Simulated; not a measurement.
# CH₂BFO₂: one molecule under many settings

How do the results and run time of CH₂BFO₂ respond when the settings are drawn wide?

Method: the settings change from run to run; program: unnamed code, Gaussian basis.

### 1 The geometry

The geometry comes from an earlier relaxation with PBE0-D4 in a triple-zeta def2 set; it is a stationary point, not always the lowest conformer.

SMILES `FB1OCO1`, 7 atoms, charge 0, spin multiplicity 1.

Atoms are counted from 1 here; the program's logs count them from 0.

Bond lengths: F1–B2 1.305 Å, B2–O3 1.378 Å, B2–O5 1.378 Å, O3–C4 1.431 Å, C4–O5 1.431 Å, C4–H6 1.091 Å, C4–H7 1.091 Å. Angles: F1–B2–O3 130.3°, F1–B2–O5 130.3°, O3–B2–O5 99.4°, B2–O3–C4 83.0°, O3–C4–O5 94.5°, O3–C4–H6 112.0°, O3–C4–H7 112.0°, O5–C4–H6 112.0°, O5–C4–H7 112.0°, H6–C4–H7 112.8°, B2–O5–C4 83.0°.

As a file:

```csv
atom,x (Å),y (Å),z (Å)
F1,-1.5284,-1.7622,0.2339
B2,-0.6723,-0.7862,0.1000
O3,-0.7128,0.3297,-0.7069
C4,0.5488,0.6060,-0.0910
O5,0.5367,-0.5699,0.7241
H6,0.5217,1.5187,0.5064
H7,1.3675,0.5959,-0.8123
```

### 2 PBE-QIDH/def2-SVP

Set apart from the defaults: multiplicity 3, a grid of angular degree 47.

in.yaml

```yaml
crystal:
  periodic: [false, false, false]
  atoms:
    - {symbol: F, position_ang: [-1.528364, -1.762198, 0.233923]}
    - {symbol: B, position_ang: [-0.672308, -0.786210, 0.100006]}
    - {symbol: O, position_ang: [-0.712805, 0.329718, -0.706887]}
    - {symbol: C, position_ang: [0.548765, 0.605979, -0.091005]}
    - {symbol: O, position_ang: [0.536705, -0.569879, 0.724103]}
    - {symbol: H, position_ang: [0.521675, 1.518691, 0.506431]}
    - {symbol: H, position_ang: [1.367533, 0.595899, -0.812271]}
basis:
  gaussian: {orbitals: def2-SVP, final_grid: {core_spheres: 20, valence_spheres: 16, degree: 47}}
magnetization: {spin_polarized: true, initial_magnetization: 2}
hamiltonian: {xc: {name: PBE-QIDH}}
output: {forces: true}
```

On the command line:

```bash
> dft run in.yaml --threads 2 --pin off --events-out ev --progress --plain --max-ram 4352MiB
```

Log, cut to the lines that bear on the results:

```text
Functional definition: PBE-QIDH
  name "PBE-QIDH"
  cite "Brémond, Sancho-García, Pérez-Jiménez & Adamo, J. Chem. Phys. 141, 031101 (2014) doi:10.1063/1.4890314"
  cite "Perdew, Burke & Ernzerhof, Phys. Rev. Lett. 77, 3865 (1996) doi:10.1103/PhysRevLett.77.3865"
[...]
774 factors; integrals over basis functions are off by at most 1.4e-3 eV
[...]
mean field -8524.40071799 eV, -313.2659483399 hartree, gradient 1.9e-6 eV, S^2 2.009496; 4 other end points of the search recorded, 0 dependent functions left out
5 core orbitals not correlated: weight in the atoms' cores, before any rotation towards them, 1.000 or more for the frozen orbitals, at most 0.000 for the correlated occupied ones
reference -8524.40072733 eV, -313.2659486830 hartree; 15, 13 occupied and 60, 62 virtual orbitals, 774 factors
second order -21.92718897 eV of doubles, -0.00000000 eV of singles
[...]
Total energy: -8531.70979032 eV, -313.5345517937 hartree
Atom 0 at    -1.528364    -1.762198     0.233923 Å, force    -2.042001    -1.830369    -0.028489 eV/Å
Atom 1 at    -0.672308    -0.786210     0.100006 Å, force    -1.166174    -5.524185     3.116727 eV/Å
Atom 2 at    -0.712805     0.329718    -0.706887 Å, force     0.431926     6.074300    -3.973370 eV/Å
Atom 3 at     0.548765     0.605979    -0.091005 Å, force     0.747202    -1.950080     1.843915 eV/Å
Atom 4 at     0.536705    -0.569879     0.724103 Å, force     2.505363     2.411712    -0.080399 eV/Å
Atom 5 at     0.521675     1.518691     0.506431 Å, force    -0.372088     0.555467    -0.230373 eV/Å
Atom 6 at     1.367533     0.595899    -0.812271 Å, force    -0.104229     0.263155    -0.648011 eV/Å
Dipole moment:     0.459048     0.989209    -0.397724 e Å
```

Wall time 23 s (2 threads of Arm Neoverse V1, shared host); peak memory 0.26 GiB.

Largest force 7.271 eV/Å, dipole 5.58 D, ⟨S²⟩ 2.009.

### 3 CAM-B3LYP/def2-mTZVP

This run has charge -1, multiplicity 2, restricted open-shell orbitals, D3(BJ) dispersion.

in.yaml: that of step 2 with these lines changed.

```diff
@@ -11,5 +11,5 @@
 basis:
-  gaussian: {orbitals: def2-SVP, final_grid: {core_spheres: 20, valence_spheres: 16, degree: 47}}
-magnetization: {spin_polarized: true, initial_magnetization: 2}
-hamiltonian: {xc: {name: PBE-QIDH}}
-output: {forces: true}
+  gaussian: {orbitals: def2-mTZVP}
+total_charge: -1
+magnetization: {spin_polarized: false, initial_magnetization: 1}
+hamiltonian: {xc: {name: CAM-B3LYP}, dispersion: d3bj}
```

Same command.

Log, cut to the lines that bear on the results:

```text
Functional definition: CAM-B3LYP
  name "CAM-B3LYP"
  cite "Yanai, Tew & Handy, Chem. Phys. Lett. 393, 51 (2004) doi:10.1016/j.cplett.2004.06.011"
  cite "Iikura, Tsuneda, Yanai & Hirao, J. Chem. Phys. 115, 3540 (2001) doi:10.1063/1.1383587"
  cite "Becke, Phys. Rev. A 38, 3098 (1988) doi:10.1103/PhysRevA.38.3098"
  cite "Lee, Yang & Parr, Phys. Rev. B 37, 785 (1988) doi:10.1103/PhysRevB.37.785"
  cite "Vosko, Wilk & Nusair, Can. J. Phys. 58, 1200 (1980) doi:10.1139/p80-159"
[...]
  # Exact exchange under (alpha + beta erf(omega r))/r, Becke's under what is left of 1/r.
[...]
893 factors; their error is unknown
281 factors; integrals over basis functions are off by at most 1.3e-5 eV
[...]
mean field -8558.14279884 eV, -314.5059469400 hartree, gradient 1.0e-5 eV, S^2 0.750000; 6 other end points of the search recorded, 0 dependent functions left out
reference -8558.14292083 eV, -314.5059514228 hartree; 20, 19 occupied and 91, 92 virtual orbitals, 893 factors
Total energy: -8558.21121466 eV, -314.5084611749 hartree
```

It took 5.5 s on 2 threads of Arm Neoverse V1, shared host; peak memory 0.3 GiB.

### 4 wB97/cc-pVDZ

Options: a point charge of 2.00 e beside it.

in.yaml: that of step 3 with these lines changed.

```diff
@@ -11,5 +11,3 @@
 basis:
-  gaussian: {orbitals: def2-mTZVP}
-total_charge: -1
-magnetization: {spin_polarized: false, initial_magnetization: 1}
-hamiltonian: {xc: {name: CAM-B3LYP}, dispersion: d3bj}
+  gaussian: {orbitals: cc-pVDZ, point_charges: [{charge: 2.00, position_ang: [4.480, -0.132, 0.009]}]}
+hamiltonian: {xc: {name: wB97}}
```

Launched as before.

Log, cut to the lines that bear on the results:

```text
Functional definition: wB97
  name "wB97"
  cite "Chai & Head-Gordon, J. Chem. Phys. 128, 084106 (2008) doi:10.1063/1.2834918"
  cite "Becke, J. Chem. Phys. 107, 8554 (1997) doi:10.1063/1.475007"
[...]
  # The coefficients of nought are those of the uniform gas.
[...]
      + integral(e_c_pw_opposite_spin*poly(b97_u_opposite, 1, cos1, cos2, cos3, cos4))
856 factors; their error is unknown
250 factors; integrals over basis functions are off by at most 1.3e-5 eV
[...]
mean field -8558.73721099 eV, -314.5277911833 hartree, gradient 2.9e-5 eV, S^2 0.000000; 0 other end points of the search recorded, 0 dependent functions left out
reference -8558.73720359 eV, -314.5277909113 hartree; 19, 19 occupied and 61, 61 virtual orbitals, 856 factors
Total energy: -8558.73720359 eV, -314.5277909113 hartree
```

It took 2.6 s on 2 threads of Arm Neoverse V1, shared host.

### 5 B3LYP/pcseg-2

Set apart from the defaults: charge +1, multiplicity 2.

in.yaml: that of step 4 with these lines changed.

```diff
@@ -11,3 +11,6 @@
 basis:
-  gaussian: {orbitals: cc-pVDZ, point_charges: [{charge: 2.00, position_ang: [4.480, -0.132, 0.009]}]}
-hamiltonian: {xc: {name: wB97}}
+  gaussian: {orbitals: pcseg-2}
+total_charge: 1
+magnetization: {spin_polarized: true, initial_magnetization: 1}
+hamiltonian: {xc: {name: B3LYP}}
+output: {forces: true}
```

Launched as before.

Log, cut to the lines that bear on the results:

```text
Functional definition: B3LYP
  name "B3LYP"
  cite "Stephens, Devlin, Chabalowski & Frisch, J. Phys. Chem. 98, 11623 (1994) doi:10.1021/j100096a001"
  cite "Becke, Phys. Rev. A 38, 3098 (1988) doi:10.1103/PhysRevA.38.3098"
  cite "Lee, Yang & Parr, Phys. Rev. B 37, 785 (1988) doi:10.1103/PhysRevB.37.785"
  cite "Vosko, Wilk & Nusair, Can. J. Phys. 58, 1200 (1980) doi:10.1139/p80-159"
[...]
905 factors; their error is unknown
[...]
mean field -8551.37027713 eV, -314.2570613575 hartree, gradient 2.1e-5 eV, S^2 0.753403; 4 other end points of the search recorded, 0 dependent functions left out
[...]
reference -8551.37046872 eV, -314.2570683984 hartree; 19, 18 occupied and 159, 160 virtual orbitals, 905 factors
Total energy: -8551.37046872 eV, -314.2570683984 hartree
Atom 0 at    -1.528364    -1.762198     0.233923 Å, force     1.125354     1.282973    -0.176037 eV/Å
Atom 1 at    -0.672308    -0.786210     0.100006 Å, force    -3.010089    -3.431922     0.470949 eV/Å
Atom 2 at    -0.712805     0.329718    -0.706887 Å, force     1.093243     2.183051    -0.826442 eV/Å
Atom 3 at     0.548765     0.605979    -0.091005 Å, force    -2.502762    -2.853556     0.391483 eV/Å
Atom 4 at     0.536705    -0.569879     0.724103 Å, force     2.100153     1.457936     0.326839 eV/Å
Atom 5 at     0.521675     1.518691     0.506431 Å, force     0.303920     1.000575     0.363613 eV/Å
Atom 6 at     1.367533     0.595899    -0.812271 Å, force     0.890180     0.360942    -0.550405 eV/Å
Dipole moment:     0.623473     0.710845    -0.097535 e Å
```

Run time: 14 s. Hardware: 2 threads of Arm Neoverse V1, shared host; peak memory 0.44 GiB.

Largest force 4.589 eV/Å, ⟨S²⟩ 0.753.

### 6 PBE-QIDH/def2-mTZVPP

Set apart from the defaults: charge +1, multiplicity 2, high accuracy.

in.yaml: that of step 5 with these lines changed.

```diff
@@ -11,6 +11,7 @@
 basis:
-  gaussian: {orbitals: pcseg-2}
+  gaussian: {orbitals: def2-mTZVPP}
 total_charge: 1
 magnetization: {spin_polarized: true, initial_magnetization: 1}
-hamiltonian: {xc: {name: B3LYP}}
+hamiltonian: {xc: {name: PBE-QIDH}}
+accuracy: high
 output: {forces: true}
```

The command is unchanged.

Log, cut to the lines that bear on the results:

```text
Functional definition: PBE-QIDH
  name "PBE-QIDH"
  cite "Brémond, Sancho-García, Pérez-Jiménez & Adamo, J. Chem. Phys. 141, 031101 (2014) doi:10.1063/1.4890314"
  cite "Perdew, Burke & Ernzerhof, Phys. Rev. Lett. 77, 3865 (1996) doi:10.1103/PhysRevLett.77.3865"
[...]
2450 factors; integrals over basis functions are off by at most 3.5e-9 eV
[...]
mean field -8531.19569793 eV, -313.5156592468 hartree, gradient 2.0e-8 eV, S^2 0.757166; 2 other end points of the search recorded, 0 dependent functions left out
5 core orbitals not correlated: weight in the atoms' cores, before any rotation towards them, 1.000 or more for the frozen orbitals, at most 0.000 for the correlated occupied ones
reference -8531.19569890 eV, -313.5156592824 hartree; 14, 13 occupied and 101, 102 virtual orbitals, 2450 factors
second order -24.02581494 eV of doubles, -0.00000000 eV of singles
[...]
Total energy: -8539.20430388 eV, -313.8099700870 hartree
Atom 0 at    -1.528364    -1.762198     0.233923 Å, force     1.060354     1.821038    -0.594273 eV/Å
Atom 1 at    -0.672308    -0.786210     0.100006 Å, force    -0.199468    -6.270640     4.260283 eV/Å
Atom 2 at    -0.712805     0.329718    -0.706887 Å, force     0.238701     3.601272    -2.367060 eV/Å
Atom 3 at     0.548765     0.605979    -0.091005 Å, force     1.119489    -0.210381     0.865333 eV/Å
Atom 4 at     0.536705    -0.569879     0.724103 Å, force    -1.793708     0.324488    -1.377645 eV/Å
Atom 5 at     0.521675     1.518691     0.506431 Å, force    -0.301121     0.463624    -0.255428 eV/Å
Atom 6 at     1.367533     0.595899    -0.812271 Å, force    -0.124247     0.270600    -0.531209 eV/Å
Dipole moment:     0.368924     0.828057    -0.342833 e Å
```

Run time: 43 s. Hardware: 2 threads of Arm Neoverse V1, shared host; peak memory 0.93 GiB.

Largest force 7.584 eV/Å, ⟨S²⟩ 0.757.

### 7 rPW86-PBE/6-31G

This run has the search for lower states set to off.

in.yaml: that of step 6 with these lines changed.

```diff
@@ -11,7 +11,4 @@
 basis:
-  gaussian: {orbitals: def2-mTZVPP}
-total_charge: 1
-magnetization: {spin_polarized: true, initial_magnetization: 1}
-hamiltonian: {xc: {name: PBE-QIDH}}
-accuracy: high
-output: {forces: true}
+  gaussian: {orbitals: 6-31G}
+hamiltonian: {xc: {name: rPW86-PBE}}
+scf: {lower_state_search: off}
```

Launched as before.

Log, cut to the lines that bear on the results:

```text
Functional definition: rPW86-PBE
  name "rPW86-PBE"
  cite "Murray, Lee & Langreth, J. Chem. Theory Comput. 5, 2754 (2009) doi:10.1021/ct900365q"
  cite "Perdew, Burke & Ernzerhof, Phys. Rev. Lett. 77, 3865 (1996) doi:10.1103/PhysRevLett.77.3865"
  parent pbe
[...]
542 factors; integrals over basis functions are off by at most 2.0e-4 eV
[...]
mean field -8572.15946596 eV, -315.0210499557 hartree, gradient 8.3e-6 eV, S^2 0.000000; 0 other end points of the search recorded, 0 dependent functions left out
reference -8572.15952628 eV, -315.0210521723 hartree; 19, 19 occupied and 30, 30 virtual orbitals, 542 factors
Total energy: -8572.15952628 eV, -315.0210521723 hartree
Checks for a lower state left out: stability, starts, cluster_reference, orbital_swaps, neighbouring_geometries, increment
```

Wall time 1.1 s (2 threads of Arm Neoverse V1, shared host).

### 8 wPBEh/def2-mTZVP

Options: coordinates scaled by 1.25.

in.yaml

```yaml
crystal:
  periodic: [false, false, false]
  atoms:
    - {symbol: F, position_ang: [-1.910455, -2.202748, 0.292403]}
    - {symbol: B, position_ang: [-0.840385, -0.982762, 0.125007]}
    - {symbol: O, position_ang: [-0.891006, 0.412148, -0.883608]}
    - {symbol: C, position_ang: [0.685956, 0.757474, -0.113757]}
    - {symbol: O, position_ang: [0.670881, -0.712349, 0.905129]}
    - {symbol: H, position_ang: [0.652093, 1.898364, 0.633039]}
    - {symbol: H, position_ang: [1.709416, 0.744873, -1.015339]}
basis:
  gaussian: {orbitals: def2-mTZVP}
hamiltonian: {xc: {name: wPBEh}}
output: {forces: true}
```

The command is unchanged.

Log, cut to the lines that bear on the results:

```text
Functional definition: wPBEh
  name "wPBEh"
  cite "Heyd, Scuseria & Ernzerhof, J. Chem. Phys. 118, 8207 (2003) doi:10.1063/1.1564060"
  cite "Krukau, Vydrov, Izmaylov & Scuseria, J. Chem. Phys. 125, 224106 (2006) doi:10.1063/1.2404663"
  cite "Heyd & Scuseria, J. Chem. Phys. 120, 7274 (2004) doi:10.1063/1.1668634"
  cite "Ernzerhof & Perdew, J. Chem. Phys. 109, 3313 (1998) doi:10.1063/1.476928"
  cite "Perdew, Burke & Ernzerhof, Phys. Rev. Lett. 77, 3865 (1996) doi:10.1103/PhysRevLett.77.3865"
  parent pbe
[...]
893 factors; their error is unknown
101 factors; integrals over basis functions are off by at most 4.8e-7 eV
[...]
mean field -8546.38405140 eV, -314.0738209417 hartree, gradient 2.0e-5 eV, S^2 0.000000; 0 other end points of the search recorded, 0 dependent functions left out
[...]
reference -8546.38408764 eV, -314.0738222736 hartree; 19, 19 occupied and 92, 92 virtual orbitals, 893 factors
Total energy: -8546.38408764 eV, -314.0738222736 hartree
Atom 0 at    -1.910455    -2.202748     0.292403 Å, force     4.443230     5.065694    -0.695071 eV/Å
Atom 1 at    -0.840385    -0.982762     0.125007 Å, force     1.188323     1.355009    -0.185883 eV/Å
Atom 2 at    -0.891006     0.412148    -0.883608 Å, force     4.012640    -4.015608     5.383889 eV/Å
Atom 3 at     0.685956     0.757474    -0.113757 Å, force    -0.647174    -0.737793     0.101293 eV/Å
Atom 4 at     0.670881    -0.712349     0.905129 Å, force    -5.224082     2.634425    -5.194353 eV/Å
Atom 5 at     0.652093     1.898364     0.633039 Å, force    -0.131391    -4.065559    -2.441113 eV/Å
Atom 6 at     1.709416     0.744873    -1.015339 Å, force    -3.641547    -0.236168     3.031239 eV/Å
Dipole moment:     0.446659     0.509245    -0.069869 e Å
```

Run time: 2 s. Hardware: 2 threads of Arm Neoverse V1, shared host.

Largest force 7.824 eV/Å, dipole 3.27 D.

### 9 wB97X/STO-3G

in.yaml

```yaml
crystal:
  periodic: [false, false, false]
  atoms:
    - {symbol: F, position_ang: [-1.528364, -1.762198, 0.233923]}
    - {symbol: B, position_ang: [-0.672308, -0.786210, 0.100006]}
    - {symbol: O, position_ang: [-0.712805, 0.329718, -0.706887]}
    - {symbol: C, position_ang: [0.548765, 0.605979, -0.091005]}
    - {symbol: O, position_ang: [0.536705, -0.569879, 0.724103]}
    - {symbol: H, position_ang: [0.521675, 1.518691, 0.506431]}
    - {symbol: H, position_ang: [1.367533, 0.595899, -0.812271]}
basis:
  gaussian: {orbitals: STO-3G}
hamiltonian: {xc: {name: wB97X}}
output: {forces: true}
```

Same command.

Log, cut to the lines that bear on the results:

```text
Functional definition: wB97X
  name "wB97X"
  cite "Chai & Head-Gordon, J. Chem. Phys. 128, 084106 (2008) doi:10.1063/1.2834918"
  cite "Becke, J. Chem. Phys. 107, 8554 (1997) doi:10.1063/1.475007"
[...]
  # The coefficients of nought are those of the uniform gas.
[...]
      + exact_x_lr(omega)
[...]
      + integral(e_c_pw_opposite_spin*poly(b97_u_opposite, 1, cos1, cos2, cos3, cos4))
389 factors; integrals over basis functions are off by at most 3.3e-5 eV
121 factors; integrals over basis functions are off by at most 1.3e-6 eV
[...]
mean field -8441.37495184 eV, -310.2148077106 hartree, gradient 2.9e-5 eV, S^2 0.000000; 0 other end points of the search recorded, 0 dependent functions left out
[...]
reference -8441.37493863 eV, -310.2148072252 hartree; 19, 19 occupied and 8, 8 virtual orbitals, 389 factors
Total energy: -8441.37493863 eV, -310.2148072252 hartree
Atom 0 at    -1.528364    -1.762198     0.233923 Å, force    -0.238055    -0.271488     0.037259 eV/Å
Atom 1 at    -0.672308    -0.786210     0.100006 Å, force    -1.958665    -2.232995     0.306346 eV/Å
Atom 2 at    -0.712805     0.329718    -0.706887 Å, force    -1.809087     1.069659    -1.908962 eV/Å
Atom 3 at     0.548765     0.605979    -0.091005 Å, force     1.373471     1.565987    -0.214836 eV/Å
Atom 4 at     0.536705    -0.569879     0.724103 Å, force     1.558812    -1.355140     1.948125 eV/Å
Atom 5 at     0.521675     1.518691     0.506431 Å, force     0.253110     0.921475     0.358272 eV/Å
Atom 6 at     1.367533     0.595899    -0.812271 Å, force     0.820413     0.302501    -0.526204 eV/Å
Dipole moment:     0.119478     0.136219    -0.018688 e Å
```

It took 1.4 s on 2 threads of Arm Neoverse V1, shared host.

Largest force 2.986 eV/Å, dipole 0.87 D.

### 10 r2SCAN/aug-cc-pVDZ

Set apart from the defaults: charge +1, multiplicity 2, rVV10 dispersion, the search for lower states set to light.

in.yaml: that of step 9 with these lines changed.

```diff
@@ -11,4 +11,7 @@
 basis:
-  gaussian: {orbitals: STO-3G}
-hamiltonian: {xc: {name: wB97X}}
+  gaussian: {orbitals: aug-cc-pVDZ}
+total_charge: 1
+magnetization: {spin_polarized: true, initial_magnetization: 1}
+hamiltonian: {xc: {name: r2SCAN}, dispersion: rvv10}
+scf: {lower_state_search: light}
 output: {forces: true}
```

The command is unchanged.

Log, cut to the lines that bear on the results:

```text
Functional definition: r2SCAN+rVV10
  name "r2SCAN+rVV10"
  cite "Furness, Kaplan, Ning, Perdew & Sun, J. Phys. Chem. Lett. 11, 8208 (2020) doi:10.1021/acs.jpclett.0c02405"
  cite "Furness, Kaplan, Ning, Perdew & Sun, J. Phys. Chem. Lett. 11, 9248 (2020) doi:10.1021/acs.jpclett.0c03077"
  cite "Vydrov & Van Voorhis, J. Chem. Phys. 133, 244103 (2010) doi:10.1063/1.3521275"
  cite "Sabatini, Gorni & de Gironcoli, Phys. Rev. B 87, 041108(R) (2013) doi:10.1103/PhysRevB.87.041108"
  cite "Ning et al., Phys. Rev. B 106, 075422 (2022) doi:10.1103/PhysRevB.106.075422"
  parent "r2scan"
[...]
1071 factors; their error is unknown
[...]
mean field -8543.25095567 eV, -313.9586817975 hartree, gradient 2.7e-5 eV, S^2 0.752995; 6 other end points of the search recorded, 0 dependent functions left out
[...]
reference -8543.25097566 eV, -313.9586825321 hartree; 19, 18 occupied and 114, 115 virtual orbitals, 1071 factors
Total energy: -8543.25097566 eV, -313.9586825321 hartree
Atom 0 at    -1.528364    -1.762198     0.233923 Å, force     0.581756     0.663207    -0.090995 eV/Å
Atom 1 at    -0.672308    -0.786210     0.100006 Å, force    -2.532326    -2.887135     0.396157 eV/Å
Atom 2 at    -0.712805     0.329718    -0.706887 Å, force     0.729678     2.406717    -1.216164 eV/Å
Atom 3 at     0.548765     0.605979    -0.091005 Å, force    -2.530604    -2.885283     0.395828 eV/Å
Atom 4 at     0.536705    -0.569879     0.724103 Å, force     2.422847     1.187592     0.723001 eV/Å
Atom 5 at     0.521675     1.518691     0.506431 Å, force     0.256600     1.202284     0.531748 eV/Å
Atom 6 at     1.367533     0.595899    -0.812271 Å, force     1.072047     0.312618    -0.739574 eV/Å
Dipole moment:     0.596358     0.679927    -0.093290 e Å
```

It took 27 s on 2 threads of Arm Neoverse V1, shared host; peak memory 0.37 GiB.

Largest force 3.861 eV/Å, ⟨S²⟩ 0.753.

### 11 All runs side by side

```csv
level,charge,multiplicity,geometry,functions,energy (eV),time
PBE-QIDH/def2-SVP,0,3,relaxed,80,-8531.710,23 s
CAM-B3LYP/def2-mTZVP,-1,2,relaxed,111,-8558.211,5.5 s
wB97/cc-pVDZ,0,1,"relaxed, point charge",80,-8558.737,2.6 s
B3LYP/pcseg-2,1,2,relaxed,178,-8551.370,14 s
PBE-QIDH/def2-mTZVPP,1,2,relaxed,120,-8539.204,43 s
rPW86-PBE/6-31G,0,1,relaxed,49,-8572.160,1.1 s
wPBEh/def2-mTZVP,0,1,scaled,111,-8546.384,2 s
wB97X/STO-3G,0,1,relaxed,27,-8441.375,1.4 s
r2SCAN/aug-cc-pVDZ,1,2,relaxed,133,-8543.251,27 s
```

### 12 What came out

| quantity | value |
| --- | --- |
| runs | 9 |
| quickest | rPW86-PBE/6-31G, 1.1 s |
| slowest | PBE-QIDH/def2-mTZVPP, 43 s |
| spread of total energies, same state and geometry | 130.8 eV |

What this shows: Run time spans a factor of 41, from rPW86-PBE/6-31G to PBE-QIDH/def2-mTZVPP. The jobs differ in tasks and options as well as level. The totals spread over 131 eV; they can't be compared across methods or bases. At the PBE0-D4/def2-TZVP geometry and in the same state, runs without warnings or point charges leave forces up to 2.99 eV/Å (wB97X/STO-3G), against 7.8 eV/Å where the atoms were moved.
